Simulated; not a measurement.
**Cd2HgO3: one candidate of a structure search**

Where does this trial cell of Cd2HgO3 go when cell and atoms are let free?

Program: an electronic-structure code. Level of theory: DFT PBE, scalar-relativistic, plane waves, PAW. These are calculated values, not measurements.

## Step 1: Starting point

Symmetry: C2, No. 5, monoclinic system. Conventional cell: a = 6.368 Å, b = 3.677 Å, c = 8.731 Å, α = 90.00°, β = 90.00°, γ = 90.00°. Cd (site symmetry 1) has 2 O at 2.03 Å as nearest neighbours. Hg (site symmetry 2) is surrounded by 2 O at 2.03 Å. Around O (site symmetry 2) lie 2 Cd at 2.03 Å. O (site symmetry 1) has 1 Cd at 2.03 Å and 1 Hg at 2.03 Å as nearest neighbours.

As a file:

```
CELL_PARAMETERS angstrom
3.18416 -1.83838 0.00000
3.18416 1.83838 0.00000
0.00000 0.00000 8.73148
ATOMIC_POSITIONS crystal
Cd 0.00000 0.23467 0.66667
Cd 0.76533 0.00000 0.33333
Hg 0.23467 0.76533 0.00000
O 0.55507 0.44493 0.50000
O 0.00000 0.55507 0.16667
O 0.44493 0.00000 0.83333
```

The start is an ordering of an alloy on its end members' structure types: elements ordered on the sites of the HgO type, Cd/Hg on Hg (C2, No. 5).

## Step 2: The guess as it stands, on a coarse mesh

File input.yaml:

```yaml
crystal:
  lattice:
    - [3.18415945, -1.83837531, 0.0]
    - [3.18415945, 1.83837531, 0.0]
    - [0.0, 0.0, 8.73148205]
  atoms:
    - { symbol: Cd, position: [0.0, 0.23467302, 0.66666667] }
    - { symbol: Cd, position: [0.76532698, 0.0, 0.33333333] }
    - { symbol: Hg, position: [0.23467302, 0.76532698, 0.0] }
    - { symbol: O, position: [0.55507499, 0.44492501, 0.5] }
    - { symbol: O, position: [0.0, 0.55507499, 0.16666667] }
    - { symbol: O, position: [0.44492501, 0.0, 0.83333333] }
basis:
  ecutwfc: 420
kpoints:
  mp_grid: { grid: [6, 6, 2] }
hamiltonian:
  xc: pbe
scf:
  occupations: { method: gaussian, width: 0.1 }
  lower_state_search: "off"
output:
  forces: true
  stress: true
  eigenvalues: true
```

The run is started by

```sh
$ dft run input.yaml --threads 1 --pin off --max-ram 2560MiB --backend cpu --events-out ev --progress --plain --runs-dir out
```

The log of the run (excerpt; [...] marks lines left out):

```text
Warning: RAYON_NUM_THREADS=1 ignored (pool sized by the plan → 1); use --threads N
[...]
Pseudopotentials: kind: paw
Pseudopotential: Cd, paw, valence charge 20, recommended cutoff 420 eV (normal), Cd.paw
Pseudopotential: Hg, paw, valence charge 20, recommended cutoff 420 eV (normal), Hg.paw
Pseudopotential: O, paw, valence charge 6, recommended cutoff 420 eV (normal), O.paw
Functional definition: PBE
[...]
Crystal: 6 atoms, lattice volume = 102.223 Å³
Basis set: ecut = 420 eV, 1997 PW (Γ), exchange–correlation on 50×50×120 points (8 copies of the dense FFT grid, shifted against one another)
Bands: 47, of which v1, the nominal top of the filled ones, is band 39 counted from 1 (38 counted from 0)
Symmetry: 2 space group operations
[...]
SCF converged after 8 iterations
Free energy (F): -32020.991438 eV
[...]
E sigma→0 (E₀):  -32020.991438 eV
Fermi energy:    9.308182 eV
[...]
--- Forces (eV/Å), atoms counted from 1 ---
  atom   1  Cd     0.15058247     0.13263059     0.01347717
  atom   2  Cd    -0.15058247     0.13263059    -0.01347717
  atom   3  Hg     0.00000000    -0.03292674     0.00000000
  atom   4  O      0.00000000     0.80420355     0.00000000
  atom   5  O     -0.26794629    -0.51826777     0.11367781
  atom   6  O      0.26794629    -0.51826777    -0.11367781
[...]
--- Stress (GPa, compression-positive) ---
       -0.215252       0.000000       2.312404
        0.000000       0.234422       0.000000
        2.312404       0.000000       3.312171
  P = ⅓ Tr σ = 1.1104 GPa (11.104 kbar)
--- Band table (eV; the first three rows and the last of 26) ---
[...]
```

Run time: 19 s. Hardware: 1 thread of Intel Xeon at 2.50GHz (Skylake/Cascade Lake), shared host; peak memory 0.4 GiB.

From the probe: pressure 1.1 GPa, largest force 0.80 eV/Å, gap on this mesh 1.14 eV. A cheap, loose relaxation comes first.

[end of part 1 of 4]
